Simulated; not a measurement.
# BPt: one candidate of a structure search, part 2 of 2

Aim: relax a trial structure of BPt and see where it ends.

DFT PBE, scalar-relativistic, plane waves, PAW.

## (4) Relaxing again on a mesh for the new cell

input.yaml reads:

```yaml
crystal:
  lattice:
    - [2.8094112615, 0.0, 0.0]
    - [0.0, 2.8094112615, 0.0]
    - [0.0, 0.0, 2.8072931213]
  atoms:
    - { symbol: B, position: [0.5, 0.5, 0.5] }
    - { symbol: Pt, position: [0.0, 0.0, 0.0] }
basis:
  ecutwfc: 420
kpoints:
  mp_grid: { grid: [20, 20, 20] }
hamiltonian:
  xc: pbe
scf:
  occupations: { method: gaussian, width: 0.1 }
output:
  forces: true
  stress: true
  eigenvalues: true
  write_density: true
  write_potential: true
  elf: true
  volumetric_format: npy
relax:
  adjacent_minimum: "off"
  f_tol: 0.01
  max_steps: 80
  cell: { stress_tol: 0.05 }
```

Command:

```console
$ dft run input.yaml --threads 1 --pin off --max-ram 2048MiB --backend cpu --events-out ev --progress --plain --runs-dir out
```

Output, cut to the lines that bear on the results:

```text
Warning: RAYON_NUM_THREADS=1 ignored (pool sized by the plan → 1); use --threads N
[...]
Pseudopotentials: kind: paw
Pseudopotential: B, paw, valence charge 3, recommended cutoff 420 eV (normal), B.paw
Pseudopotential: Pt, paw, valence charge 18, recommended cutoff 420 eV (normal), Pt.paw
Functional definition: PBE
[...]
Crystal: 2 atoms, lattice volume = 22.157 Å³
Basis set: ecut = 420 eV, 461 PW (Γ), exchange–correlation on 40×40×40 points (8 copies of the dense FFT grid, shifted against one another)
Bands: 15, of which v1, the nominal top of the filled ones, is band 11 counted from 1 (10 counted from 0)
Symmetry: 16 space group operations
Space group: P4/mmm (ITA 123), of the structure as read, at distance tolerance 2.8e-5 Å
k-points: 726 of 8000
[...]
SCF iter   1: F=—  HF=-12677.740881 eV  |F-HF|=—  |Δ(HF+E_count)|=         —  Δρ=5.42e-3  dr2=7.29e-3  ethr=1.77e-3  ⟨swp⟩=4.7  Hψ=49285  notcnv=0
[...]
  atom   1  B      0.00000000     0.00000000     0.00000000
  atom   2  Pt     0.00000000     0.00000000     0.00000000
[...]
--- Stress (GPa, compression-positive) ---
       -0.000212       0.000000       0.000000
        0.000000      -0.000212       0.000000
        0.000000       0.000000       0.029577
  P = ⅓ Tr σ = 0.0097 GPa (0.097 kbar)
--- Band table (eV; the first three rows and the last of 726) ---
  k-point 0: bands = ["-79.1374", "-33.2828", "-33.2825", "-33.2825", "6.7633", "13.6570", "13.6608", "18.0456", "18.0501", "18.0501", "21.8113", "21.8113", "21.8291", "28.8450", "34.9006"]
[...]
--- Relaxed structure (1 steps of the walk, 1 accepted, 1 SCFs on fresh bases) ---
  F+E_penalty+E_count = -12677.74121798 eV   max|allowed force component| = 3.550e-30 eV/Å   (the final SCF, on the basis selected at the relaxed cell)
  cell:  # Å, volume = 22.1574 Å³
    - [2.8094112615, 0.0, 0.0]
    - [0.0, 2.8094112615, 0.0]
    - [0.0, 0.0, 2.8072931213]
  atoms:
    - { symbol: B, position: [0.5000000000000001, 0.5000000000000001, 0.5000000000000001] }
    - { symbol: Pt, position: [0.0, 0.0, 0.0] }
```

Wall time 11 s (1 thread of AMD EPYC 9R45 (Zen 5), shared host); peak memory 0.59 GiB.

Step by step:

| step | energy from step 1 (eV/cell) | largest force component (eV/Å) | pressure (GPa) | volume (Å³) |
| --- | --- | --- | --- | --- |
| 1 | 0.0000 | 0.0000 | 0.01 | 22.16 |
| 2 | 0.0000 | 0.0000 | 0.01 | 22.16 |

Step 1 is the start. Step 2 repeats the geometry before it on a plane-wave basis chosen anew for that cell, so its energy need not be comparable with the rows above.

|  | before | after | change |
| --- | --- | --- | --- |
| a (Å) | 2.809 | 2.809 | 0.0 % |
| b (Å) | 2.809 | 2.809 | 0.0 % |
| c (Å) | 2.807 | 2.807 | 0.0 % |
| volume (Å³/atom) | 11.08 | 11.08 | 0.0 % |
| shortest distance (Å) | 2.432 | 2.432 | 0.0 % |
| space group (0.01 Å) | Pm-3m | Pm-3m | same |

Density in a lattice plane of the grid's cell (edges 2.81 and 2.81 Å, at 0.000 of the third edge), which holds Pt.

Ten even steps from '0' (0.20 e/Å³) to '9' (11.95 e/Å³):
```
998754210000000001245789
887643210000000001234678
665432100000000000123456
444321000000000000012344
222110000000000000001122
111000000000000000000011
000000000000000000000000
000000000000000000000000
000000000000000000000000
000000000000000000000000
000000000000000000000000
000000000000000000000000
000000000000000000000000
111000000000000000000011
222110000000000000001122
444321000000000000012344
665432100000000000123456
887643210000000001234678
998754210000000001245789
998764210000000001246789
```
Columns run along the first of these edges and rows up along the second, over one cell in 24 and 20 even steps from the bottom left corner. Atoms in the plane (fractional): Pt at (0.00, 0.00).

ELF in the same plane.

Ten even steps from '0' (0.20) to '9' (0.68):
```
999998753210001235789999
999988642110001124688999
999876532100000123567899
998765321100000112356789
776543210000000001234567
554322110000000001122345
332211000000000000011223
111100000000000000000111
000000000000000000000000
000000000000000000000000
000000000000000000000000
111100000000000000000111
332211000000000000011223
554322110000000001122345
776543210000000001234567
998765321100000112356789
999876532100000123567899
999988642110001124688999
999998753210001235789999
999999753210001235799999
```
Columns run along the first of these edges and rows up along the second, over one cell in 24 and 20 even steps from the bottom left corner. Atoms in the plane (fractional): Pt at (0.00, 0.00).

Both are smooth fields of the valence electrons: close to the nuclei they are not physical.

Maxima of ELF outside the ion cores: 0.67 on the B–Pt line, 0.8 Å from B.

## (5) Changed: xc_grid 3, basis.precision f64, occupations.width 0.005, eigensolver.kind davidson

Edit input.yaml of step 4 so:

```diff
@@ -10,2 +10,4 @@
   ecutwfc: 420
+  xc_grid: 3
+  precision: f64
 kpoints:
@@ -15,11 +17,8 @@
 scf:
-  occupations: { method: gaussian, width: 0.1 }
+  occupations: { method: gaussian, width: 0.005 }
+  eigensolver: { kind: davidson }
 output:
   forces: true
+  eigenvalues: true
   stress: true
-  eigenvalues: true
-  write_density: true
-  write_potential: true
-  elf: true
-  volumetric_format: npy
 relax:
```

Command:

```console
$ dft run input.yaml --threads 1 --pin off --max-ram 2048MiB --backend cpu --events-out ev --progress --plain --runs-dir out
```

Output, cut to the lines that bear on the results:

```text
Warning: RAYON_NUM_THREADS=1 ignored (pool sized by the plan → 1); use --threads N
[...]
[... 4 set-up lines as earlier in the session ...]
[...]
Crystal: 2 atoms, lattice volume = 22.157 Å³
Basis set: ecut = 420 eV, 461 PW (Γ), exchange–correlation on 60×60×60 points (27 copies of the dense FFT grid, shifted against one another)
Bands: 15, of which v1, the nominal top of the filled ones, is band 11 counted from 1 (10 counted from 0)
[... 2 set-up lines as earlier in the session ...]
k-points: 726 of 8000
[...]
SCF iter   1: F=—  HF=-12677.737880 eV  |F-HF|=—  |Δ(HF+E_count)|=         —  Δρ=5.44e-3  dr2=7.18e-3  ethr=1.77e-3  ⟨swp⟩=6.9  Hψ=43782  notcnv=0
[...]
  atom   1  B      0.00000000     0.00000000     0.00000000
  atom   2  Pt    -0.00000000    -0.00000000     0.00000000
[...]
--- Stress (GPa, compression-positive) ---
        0.030967       0.000000       0.000000
        0.000000       0.030967       0.000000
        0.000000       0.000000      -0.032758
  P = ⅓ Tr σ = 0.0097 GPa (0.097 kbar)
--- Band table (eV; the first three rows and the last of 726) ---
  k-point 0: bands = ["-79.1304", "-33.2771", "-33.2754", "-33.2754", "6.7638", "13.6595", "13.6672", "18.0493", "18.0563", "18.0563", "21.8069", "21.8069", "21.8372", "28.8473", "34.9028"]
[...]
--- Relaxed structure (2 steps of the walk, 2 accepted, 1 SCFs on fresh bases) ---
  F+E_penalty+E_count = -12677.73758257 eV   max|allowed force component| = 6.409e-31 eV/Å   (the final SCF, on the basis selected at the relaxed cell)
  cell:  # Å, volume = 22.1556 Å³
    - [2.809833305752881, 3.010022191531681e-36, 0.0]
    - [3.010022191531681e-36, 2.809833305752881, 0.0]
    - [0.0, 0.0, 2.806226037967138]
  atoms:
    - { symbol: B, position: [0.5, 0.5, 0.5] }
    - { symbol: Pt, position: [0.0, 0.0, 0.0] }
```

Wall time 19 s (1 thread of AMD EPYC 9R45 (Zen 5), shared host); peak memory 0.53 GiB.

```
    run     ending        energy change  pressure (GPa)  gap (eV)  force (eV/Å)  cycles  time
 step 4  converged                    0             0.0      0.00          0.00       -  11 s
variant  converged  +0.1 meV/atom (σ→0)             0.0      0.00          0.00       -  19 s
```

Changing the numerical grids, arithmetic precision, smearing and solver leaves the energy as it was (+0.1 meV/atom).

## (6) Outcome

What follows sums up all 2 parts. Changes of volume or cell count from the first structure of part 1.

| quantity | value |
| --- | --- |
| symmetry at the end (tolerance 0.05 Å) | space group Pm-3m (No. 221) |
| conventional cell | a = 2.809 Å, b = 2.809 Å, c = 2.809 Å, α = 90.00°, β = 90.00°, γ = 90.00° |
| volume | 11.08 Å³/atom |
| energy over the elements | +0.60 eV/atom |
| gap on the mesh | none (metal) |

What this shows: The symmetry goes from space group P4/mmm (No. 123) to space group Pm-3m (No. 221) (read at 0.05 Å; 0.001 Å gives P4/mmm (No. 123)), and the volume per atom shrinks by 3.7 % from the first guess. With a positive formation energy it can't be a ground state. No finished test with a distortion of lower symmetry is shown, so the end may be a saddle point. Spin-orbit coupling is left out for Pt.
